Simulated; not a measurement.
# Rb: energies, forces and stress near the listed structure

How do energy, forces, pressure and gap of Rb change under further strains and shifts, swapped elements, distortions that keep the symmetry, other functionals? Each case is one self-consistent run.

Computed with an electronic-structure code (DFT PBE, scalar-relativistic, plane waves, PAW, unless a step's input says otherwise).

## 1. The system as given

Symmetry: R-3m, No. 166, trigonal system. The conventional cell has a = 5.075 Å, b = 5.075 Å, c = 38.067 Å, α = 90.00°, β = 90.00°, γ = 120.00°.

Coordinates:

```cif
data_structure
_symmetry_space_group_name_H-M 'R-3m:H'
_symmetry_Int_Tables_number 166
_cell_length_a 5.0753
_cell_length_b 5.0753
_cell_length_c 38.0667
_cell_angle_alpha 90.000
_cell_angle_beta 90.000
_cell_angle_gamma 120.000
_cell_volume 849.17
loop_
_atom_site_label
_atom_site_type_symbol
_atom_site_symmetry_multiplicity
_atom_site_Wyckoff_symbol
_atom_site_fract_x
_atom_site_fract_y
_atom_site_fract_z
_atom_site_occupancy
Rb1 Rb 3 a 0.00000 0.00000 0.00000 1
Rb2 Rb 6 c 0.00000 0.00000 0.77762 1
```

The structure comes from the Materials Project (structure only).

## 2. A distortion that keeps the symmetry

Against the listed cell: strain xx, yy, zz, yz, xz, xy = -6.0, -6.0, +3.0, +0.0, +0.0, +0.0 %; atoms moved by 0.06 Å root mean square, at most 0.07 Å.

input.yaml reads:

```yaml
crystal:
  lattice:
    - [2.3859905133, 1.3775522652, 13.0726142007]
    - [-2.3859905133, 1.3775522652, 13.0726142007]
    - [0.0, -2.7551045303, 13.0726142007]
  atoms:
    - { symbol: Rb, position: [0.0, 0.0, 0.0] }
    - { symbol: Rb, position: [0.775691971, 0.775691971, 0.775691971] }
    - { symbol: Rb, position: [0.224308029, 0.224308029, 0.224308029] }
basis:
  ecutwfc: 420
kpoints:
  mp_grid: { grid: [9, 9, 9] }
hamiltonian:
  xc: pbe
scf:
  occupations: { method: gaussian, width: 0.1 }
output:
  forces: true
  stress: true
  eigenvalues: true
  populations: true
```

What it wrote (excerpt; [...] marks lines left out):

```text
Warning: RAYON_NUM_THREADS=1 ignored (pool sized by the plan → 1); use --threads N
[...]
Pseudopotentials: kind: paw
Pseudopotential: Rb, paw, valence charge 9, recommended cutoff 420 eV (normal), Rb.paw
Functional definition: PBE
[...]
Crystal: 3 atoms, lattice volume = 257.804 Å³
Basis set: ecut = 420 eV, 4987 PW (Γ), FFT grids on a1−a3, a2−a3, a3, exchange–correlation on 64×64×180 points (8 copies of the dense FFT grid, shifted against one another)
Bands: 18, of which v1, the nominal top of the filled ones, is band 14 counted from 1 (13 counted from 0)
Symmetry: 12 space group operations
Space group: R-3m (ITA 166), of the structure as read, at distance tolerance 6.4e-5 Å
k-points: 85 of 729
[...]
SCF iter   1: F=—  HF=-9802.020819 eV  |F-HF|=—  |Δ(HF+E_count)|=         —  Δρ=3.19e-4  dr2=2.88e-3  ethr=1.77e-3  ⟨swp⟩=7.6  Hψ=8216  notcnv=0
[...]
SCF iter   7: F=-9802.021316 eV  HF=-9802.021316 eV  |F-HF|=4.91e-8  |Δ(HF+E_count)|=   1.57e-7  Δρ=4.11e-6  dr2=7.77e-8  ethr=3.70e-10  ⟨swp⟩=5.2  Hψ=7686  notcnv=0
[...]
SCF converged after 7 iterations
Free energy (F): -9802.021316 eV
[...]
E sigma→0 (E₀):  -9802.015547 eV
Entropy (-TS):   -0.011539 eV (-3.846 meV/atom)
Fermi energy:    2.191305 eV
[...]
--- Forces (eV/Å), atoms counted from 1 ---
  atom   1  Rb    -0.00000000     0.00000000    -0.00000000
  atom   2  Rb     0.00000000     0.00000000     0.03581496
  atom   3  Rb     0.00000000    -0.00000000    -0.03581496
[...]
--- Stress (GPa, compression-positive) ---
        0.392611       0.000000       0.000000
        0.000000       0.392611      -0.000000
        0.000000      -0.000000      -0.132292
  P = ⅓ Tr σ = 0.2176 GPa (2.176 kbar)
--- Band table (eV; the first three rows and the last of 85) ---
  k-point 0: bands = ["-26.6960", "-26.6950", "-26.6751", "-10.8008", "-10.8002", "-10.7333", "-10.7317", "-10.7317", "-10.7296", "-10.7296", "-10.7103", "-10.7103", "0.1414", "1.1457", "1.1990", "3.5049", "3.5799", "5.2852"]
[...]
--- Löwdin populations: 3 sites ---
  site symbol       q [e]
     0     Rb      8.9744
     1     Rb      8.9696
     2     Rb      8.9696
  spilling = 0.003200 (of n_electrons = 27.000000)
```

Run time: 40 s. Hardware: 1 thread of an Arm CPU, shared host; peak memory 0.57 GiB.

By site:

```tsv
atom	Löwdin electrons
Rb1	8.97
Rb2	8.97
Rb3	8.97
```

## 3. A change within the space group

The change: strain xx, yy, zz, yz, xz, xy = +0.6, +0.6, -0.9, +0.0, +0.0, +0.0 %; atoms moved by 0.25 Å root mean square, at most 0.31 Å.

input.yaml reads:

```yaml
crystal:
  lattice:
    - [2.5528403349, 1.4738830546, 12.5745748047]
    - [-2.5528403349, 1.4738830546, 12.5745748047]
    - [0.0, -2.9477661091, 12.5745748047]
  atoms:
    - { symbol: Rb, position: [0.0, 0.0, 0.0] }
    - { symbol: Rb, position: [0.7856658026, 0.7856658026, 0.7856658026] }
    - { symbol: Rb, position: [0.2143341974, 0.2143341974, 0.2143341974] }
basis:
  ecutwfc: 420
kpoints:
  mp_grid: { grid: [9, 9, 9] }
hamiltonian:
  xc: pbe
scf:
  occupations: { method: gaussian, width: 0.1 }
output:
  forces: true
  stress: true
  eigenvalues: true
  populations: true
```

What it wrote (excerpt; [...] marks lines left out):

```text
Warning: RAYON_NUM_THREADS=1 ignored (pool sized by the plan → 1); use --threads N
[...]
[... 3 set-up lines as earlier in the session ...]
[...]
Crystal: 3 atoms, lattice volume = 283.878 Å³
Basis set: ecut = 420 eV, 5617 PW (Γ), FFT grids on a1−a3, a2−a3, a3, exchange–correlation on 72×72×180 points (8 copies of the dense FFT grid, shifted against one another)
Bands: 18, of which v1, the nominal top of the filled ones, is band 14 counted from 1 (13 counted from 0)
[... 1 set-up line as earlier in the session ...]
Space group: R-3m (ITA 166), of the structure as read, at distance tolerance 6.6e-5 Å
k-points: 85 of 729
[...]
SCF iter   1: F=—  HF=-9802.005300 eV  |F-HF|=—  |Δ(HF+E_count)|=         —  Δρ=3.46e-4  dr2=3.27e-3  ethr=1.77e-3  ⟨swp⟩=7.8  Hψ=8235  notcnv=0
[...]
SCF converged after 8 iterations
Free energy (F): -9802.005829 eV
[...]
E sigma→0 (E₀):  -9801.998863 eV
Entropy (-TS):   -0.013931 eV (-4.644 meV/atom)
Fermi energy:    1.813424 eV
[...]
--- Forces (eV/Å), atoms counted from 1 ---
  atom   1  Rb     0.00000000     0.00000000     0.00000000
  atom   2  Rb     0.00000000    -0.00000000    -0.18516608
  atom   3  Rb    -0.00000000     0.00000000     0.18516608
[...]
--- Stress (GPa, compression-positive) ---
       -0.050991      -0.000000      -0.000000
       -0.000000      -0.050991       0.000000
        0.000000       0.000000       0.028834
  P = ⅓ Tr σ = -0.0244 GPa (-0.244 kbar)
--- Band table (eV; the first three rows and the last of 85) ---
  k-point 0: bands = ["-27.1649", "-27.1322", "-27.1262", "-11.2743", "-11.2525", "-11.2167", "-11.2167", "-11.1941", "-11.1941", "-11.1762", "-11.1743", "-11.1743", "-0.1483", "0.8932", "1.0607", "3.2836", "3.5909", "5.1311"]
[...]
--- Löwdin populations: 3 sites ---
  site symbol       q [e]
     0     Rb      8.9652
     1     Rb      8.9739
     2     Rb      8.9739
  spilling = 0.003224 (of n_electrons = 27.000000)
```

It took 46 s on 1 thread of an Arm CPU, shared host; peak memory 0.62 GiB.

By site:

```tsv
atom	Löwdin electrons
Rb1	8.97
Rb2	8.97
Rb3	8.97
```

## 4. Another functional, on a distorted cell: r2SCAN

The change: strain xx, yy, zz, yz, xz, xy = -2.9, -2.9, -2.9, +0.0, +0.0, +0.0 %.

input.yaml reads:

```yaml
crystal:
  lattice:
    - [2.4635915406, 1.4223552392, 12.3186396552]
    - [-2.4635915406, 1.4223552392, 12.3186396552]
    - [0.0, -2.8447104783, 12.3186396552]
  atoms:
    - { symbol: Rb, position: [0.0, 0.0, 0.0] }
    - { symbol: Rb, position: [0.77762239, 0.77762239, 0.77762239] }
    - { symbol: Rb, position: [0.22237761, 0.22237761, 0.22237761] }
basis:
  ecutwfc: 500
kpoints:
  mp_grid: { grid: [9, 9, 9] }
hamiltonian:
  xc: r2scan
scf:
  occupations: { method: gaussian, width: 0.1 }
output:
  forces: true
  stress: true
  eigenvalues: true
```

What it wrote (excerpt; [...] marks lines left out):

```text
Warning: RAYON_NUM_THREADS=1 ignored (pool sized by the plan → 1); use --threads N
[...]
[... 1 set-up line as earlier in the session ...]
Pseudopotential: Rb, paw, valence charge 9, recommended cutoff 500 eV (meta_gga), Rb.paw
Functional definition: r2SCAN
[...]
Crystal: 3 atoms, lattice volume = 258.995 Å³
Basis set: ecut = 500 eV, 6549 PW (Γ), FFT grids on a1−a3, a2−a3, a3, exchange–correlation on 144×144×384 points (64 copies of the dense FFT grid, shifted against one another)
Bands: 18, of which v1, the nominal top of the filled ones, is band 14 counted from 1 (13 counted from 0)
[... 2 set-up lines as earlier in the session ...]
k-points: 85 of 729
[...]
SCF iter   1: F=—  HF=-9833.957567 eV  |F-HF|=—  |Δ(HF+E_count)|=         —  Δρ=2.36e-3  dr2=5.78e-3  dr2_τ=1.76e-3  ethr=1.77e-3  ⟨swp⟩=7.5  Hψ=8285  notcnv=0
[...]
SCF iter   7: F=-9833.972272 eV  HF=-9833.972272 eV  |F-HF|=7.37e-9  |Δ(HF+E_count)|=   4.38e-8  Δρ=1.98e-6  dr2=3.61e-8  dr2_τ=3.85e-9  ethr=3.70e-10  ⟨swp⟩=5.6  Hψ=8858  notcnv=0
[...]
SCF converged after 7 iterations
Free energy (F): -9833.972272 eV
[...]
E sigma→0 (E₀):  -9833.967055 eV
Entropy (-TS):   -0.010434 eV (-3.478 meV/atom)
Fermi energy:    2.259169 eV
[...]
--- Forces (eV/Å), atoms counted from 1 ---
  atom   1  Rb     0.00000000     0.00000000    -0.00000000
  atom   2  Rb     0.00000000     0.00000000     0.00388892
  atom   3  Rb     0.00000000    -0.00000000    -0.00388892
[...]
--- Stress (GPa, compression-positive) ---
        0.317215      -0.000000       0.000000
       -0.000000       0.317215      -0.000000
        0.000000      -0.000000       0.296518
  P = ⅓ Tr σ = 0.3103 GPa (3.103 kbar)
--- Band table (eV; the first three rows and the last of 85) ---
  k-point 0: bands = ["-27.8506", "-27.8472", "-27.8465", "-11.4048", "-11.4044", "-11.3312", "-11.3312", "-11.3308", "-11.3308", "-11.3207", "-11.3207", "-11.3203", "0.0588", "1.2981", "1.3005", "4.0006", "4.0046", "6.1349"]
[...]
```

Wall time 86 s (1 thread of an Arm CPU, shared host); peak memory 1.1 GiB.

## 5. A distortion of lower symmetry

The change: strain xx, yy, zz, yz, xz, xy = +2.9, +2.0, -0.6, +0.3, +0.4, +0.8 %; atoms moved by 0.15 Å root mean square, at most 0.20 Å.

input.yaml reads:

```yaml
crystal:
  lattice:
    - [2.6785129832, 1.5464370482, 12.6291605158]
    - [-2.5420720201, 1.5065961022, 12.6064740153]
    - [0.0337172102, -2.9548210503, 12.6064773369]
  atoms:
    - { symbol: Rb, position: [-0.0370725221, 0.0169159719, 0.0169159719] }
    - { symbol: Rb, position: [0.7696746137, 0.7811620544, 0.7811620544] }
    - { symbol: Rb, position: [0.2673979083, 0.2019219736, 0.2019219736] }
basis:
  ecutwfc: 420
kpoints:
  mp_grid: { grid: [8, 8, 8] }
hamiltonian:
  xc: pbe
scf:
  occupations: { method: gaussian, width: 0.1 }
output:
  forces: true
  stress: true
  eigenvalues: true
```

What it wrote (excerpt; [...] marks lines left out):

```text
Warning: crystal.lattice misses the space group found at crystal.symmetry.tolerance 1.0e-5 in a digit that the deck types, which is why this is a warning: making the lattice exact moves one of its numbers by a whole unit of that number's last typed decimal, or more. The operation that it [...]
Warning: RAYON_NUM_THREADS=1 ignored (pool sized by the plan → 1); use --threads N
[...]
[... 3 set-up lines as earlier in the session ...]
[...]
Crystal: 3 atoms, lattice volume = 295.083 Å³
Basis set: ecut = 420 eV, 5771 PW (Γ), FFT grids on a1−a3, a2−a3, a3, exchange–correlation on 72×72×180 points (8 copies of the dense FFT grid, shifted against one another)
Bands: 18, of which v1, the nominal top of the filled ones, is band 14 counted from 1 (13 counted from 0)
Symmetry: 2 space group operations
Space group: Cm (ITA 8), of the structure as read, at distance tolerance 6.7e-5 Å
k-points: 150 of 512 (time reversal used)
[...]
SCF iter   1: F=—  HF=-9802.038744 eV  |F-HF|=—  |Δ(HF+E_count)|=         —  Δρ=2.15e-4  dr2=7.14e-4  ethr=1.77e-3  ⟨swp⟩=7.7  Hψ=14356  notcnv=0
[...]
SCF iter   7: F=-9802.039628 eV  HF=-9802.039628 eV  |F-HF|=1.68e-9  |Δ(HF+E_count)|=   2.82e-8  Δρ=1.38e-6  dr2=1.96e-8  ethr=3.70e-10  ⟨swp⟩=7.2  Hψ=13143  notcnv=0
[...]
SCF converged after 7 iterations
Free energy (F): -9802.039628 eV
[...]
E sigma→0 (E₀):  -9802.032658 eV
Entropy (-TS):   -0.013940 eV (-4.647 meV/atom)
Fermi energy:    1.614788 eV
[...]
--- Forces (eV/Å), atoms counted from 1 ---
  atom   1  Rb     0.01297037     0.00748845     0.01815487
  atom   2  Rb     0.00058676     0.00033876     0.00652747
  atom   3  Rb    -0.01355558    -0.00782632    -0.02468186
[...]
--- Stress (GPa, compression-positive) ---
       -0.162845      -0.001903      -0.005494
       -0.001903      -0.160648      -0.003172
       -0.005494      -0.003172      -0.191440
  P = ⅓ Tr σ = -0.1716 GPa (-1.716 kbar)
--- Band table (eV; the first three rows and the last of 150) ---
  k-point 0: bands = ["-27.3202", "-27.3060", "-27.2993", "-11.4186", "-11.4127", "-11.3772", "-11.3762", "-11.3655", "-11.3614", "-11.3565", "-11.3544", "-11.3542", "-0.2399", "0.8380", "0.8683", "3.2947", "3.3466", "4.9296"]
[...]
```

Run time: 88 s. Hardware: 1 thread, shared host; peak memory 0.88 GiB.

## 6. One element swapped, cell strained: Rb → K, first probe

The change: K takes all sites of Rb, and lengths are scaled by 0.954 as a first guess of the size; strain xx, yy, zz, yz, xz, xy = -2.0, -2.0, -2.0, +0.0, +0.0, +0.0 %.

input.yaml reads:

```yaml
crystal:
  lattice:
    - [2.3712955484, 1.3690681232, 11.8571341452]
    - [-2.3712955484, 1.3690681232, 11.8571341452]
    - [0.0, -2.7381362463, 11.8571341452]
  atoms:
    - { symbol: K, position: [0.0, 0.0, 0.0] }
    - { symbol: K, position: [0.77762239, 0.77762239, 0.77762239] }
    - { symbol: K, position: [0.22237761, 0.22237761, 0.22237761] }
basis:
  ecutwfc: 420
kpoints:
  mp_grid: { grid: [6, 6, 6] }
hamiltonian:
  xc: pbe
scf:
  occupations: { method: gaussian, width: 0.1 }
output:
  forces: true
  stress: true
  eigenvalues: true
```

What it wrote (excerpt; [...] marks lines left out):

```text
Warning: RAYON_NUM_THREADS=1 ignored (pool sized by the plan → 1); use --threads N
[...]
[... 1 set-up line as earlier in the session ...]
Pseudopotential: K, paw, valence charge 9, recommended cutoff 420 eV (normal), K.paw
[... 1 set-up line as earlier in the session ...]
[...]
Crystal: 3 atoms, lattice volume = 230.963 Å³
Basis set: ecut = 420 eV, 4461 PW (Γ), FFT grids on a1−a3, a2−a3, a3, exchange–correlation on 64×64×180 points (8 copies of the dense FFT grid, shifted against one another)
Bands: 18, of which v1, the nominal top of the filled ones, is band 14 counted from 1 (13 counted from 0)
[... 1 set-up line as earlier in the session ...]
Space group: R-3m (ITA 166), of the structure as read, at distance tolerance 6.1e-5 Å
k-points: 32 of 216
[...]
SCF iter   1: F=—  HF=-4613.339077 eV  |F-HF|=—  |Δ(HF+E_count)|=         —  Δρ=3.43e-4  dr2=3.22e-4  ethr=1.77e-3  ⟨swp⟩=6.3  Hψ=3324  notcnv=0
[...]
SCF iter   6: F=-4613.339276 eV  HF=-4613.339276 eV  |F-HF|=1.27e-9  |Δ(HF+E_count)|=   2.34e-7  Δρ=2.43e-6  dr2=2.32e-8  ethr=3.70e-10  ⟨swp⟩=6.4  Hψ=2416  notcnv=0
[...]
SCF converged after 6 iterations
Free energy (F): -4613.339276 eV
[...]
E sigma→0 (E₀):  -4613.333596 eV
Entropy (-TS):   -0.011360 eV (-3.787 meV/atom)
Fermi energy:    1.552290 eV
[...]
--- Forces (eV/Å), atoms counted from 1 ---
  atom   1  K     -0.00000000     0.00000000    -0.00000000
  atom   2  K      0.00000000     0.00000000     0.00267663
  atom   3  K     -0.00000000    -0.00000000    -0.00267663
[...]
--- Stress (GPa, compression-positive) ---
       -0.063644      -0.000000      -0.000000
       -0.000000      -0.063644      -0.000000
       -0.000000      -0.000000      -0.244606
  P = ⅓ Tr σ = -0.1240 GPa (-1.240 kbar)
--- Band table (eV; the first three rows and the last of 32) ---
  k-point 0: bands = ["-30.5736", "-30.5721", "-30.5697", "-14.0682", "-14.0669", "-14.0332", "-14.0332", "-14.0319", "-14.0319", "-14.0275", "-14.0268", "-14.0268", "-0.5142", "0.6487", "0.6521", "3.4518", "3.4540", "5.6184"]
[...]
```

Wall time 10 s (1 thread of an Arm CPU, shared host); peak memory 0.42 GiB.

## 7. Substitution of an element, cell strained: Rb → K

Changes to input.yaml since step 6:

```diff
@@ -12,3 +12,3 @@
 kpoints:
-  mp_grid: { grid: [6, 6, 6] }
+  mp_grid: { grid: [12, 12, 12] }
 hamiltonian:
```

What it wrote (excerpt; [...] marks lines left out):

```text
Warning: RAYON_NUM_THREADS=1 ignored (pool sized by the plan → 1); use --threads N
[...]
[... 3 set-up lines as earlier in the session ...]
[...]
Crystal: 3 atoms, lattice volume = 230.963 Å³
Basis set: ecut = 420 eV, 4461 PW (Γ), FFT grids on a1−a3, a2−a3, a3, exchange–correlation on 64×64×180 points (8 copies of the dense FFT grid, shifted against one another)
Bands: 18, of which v1, the nominal top of the filled ones, is band 14 counted from 1 (13 counted from 0)
[... 2 set-up lines as earlier in the session ...]
k-points: 189 of 1728
[...]
SCF iter   1: F=—  HF=-4613.354811 eV  |F-HF|=—  |Δ(HF+E_count)|=         —  Δρ=3.36e-4  dr2=2.86e-4  ethr=1.77e-3  ⟨swp⟩=6.2  Hψ=19618  notcnv=0
[...]
SCF iter   6: F=-4613.354875 eV  HF=-4613.354875 eV  |F-HF|=5.16e-9  |Δ(HF+E_count)|=   3.85e-7  Δρ=2.77e-6  dr2=3.21e-8  ethr=3.70e-10  ⟨swp⟩=4.8  Hψ=15797  notcnv=0
[...]
SCF converged after 6 iterations
Free energy (F): -4613.354875 eV
[...]
E sigma→0 (E₀):  -4613.348854 eV
Entropy (-TS):   -0.012040 eV (-4.013 meV/atom)
Fermi energy:    1.578069 eV
[...]
--- Forces (eV/Å), atoms counted from 1 ---
  atom   1  K     -0.00000000    -0.00000000     0.00000000
  atom   2  K      0.00000000     0.00000000     0.00296289
  atom   3  K     -0.00000000    -0.00000000    -0.00296289
[...]
--- Stress (GPa, compression-positive) ---
       -0.085134      -0.000000      -0.000000
       -0.000000      -0.085134      -0.000000
       -0.000000      -0.000000      -0.222559
  P = ⅓ Tr σ = -0.1309 GPa (-1.309 kbar)
--- Band table (eV; the first three rows and the last of 189) ---
  k-point 0: bands = ["-30.5733", "-30.5717", "-30.5702", "-14.0676", "-14.0669", "-14.0330", "-14.0330", "-14.0321", "-14.0321", "-14.0272", "-14.0270", "-14.0270", "-0.5141", "0.6488", "0.6522", "3.4519", "3.4542", "5.6187"]
[...]
```

Run time: 59 s. Hardware: 1 thread of an Arm CPU, shared host; peak memory 0.81 GiB.

## 8. Results

| step | case | energy (meV/atom) | pressure (GPa) | largest force (eV/Å) | gap on the mesh (eV) |
| --- | --- | --- | --- | --- | --- |
| 2 | a distortion that keeps the symmetry | +0.0 | 0.2 | 0.04 | 0.00 |
| 3 | a change within the space group | +5.6 | 0.0 | 0.19 | 0.00 |
| 4 | another functional, on a distorted cell: r2SCAN | n/a | 0.3 | 0.00 | 0.00 |
| 5 | a distortion of lower symmetry | -5.7* | -0.2 | 0.03 | 0.00 |
| 7 | substitution of an element, cell strained: Rb → K | n/a | -0.1 | 0.00 | 0.00 |

Energies are counted from step 2, with the smearing taken to zero; a star marks another k mesh, which can shift energies by itself, so starred rows don't rank against the others. Other atoms or functionals have another zero of energy (n/a). A gap of 0.00 means none on the mesh at this level.

In words: Among the distorted cells of the listed formula and level the largest force, 0.19 eV/Å, comes in step 3, shared by 2 atoms. The distorted cells of the listed formula and level show no gap on the mesh.
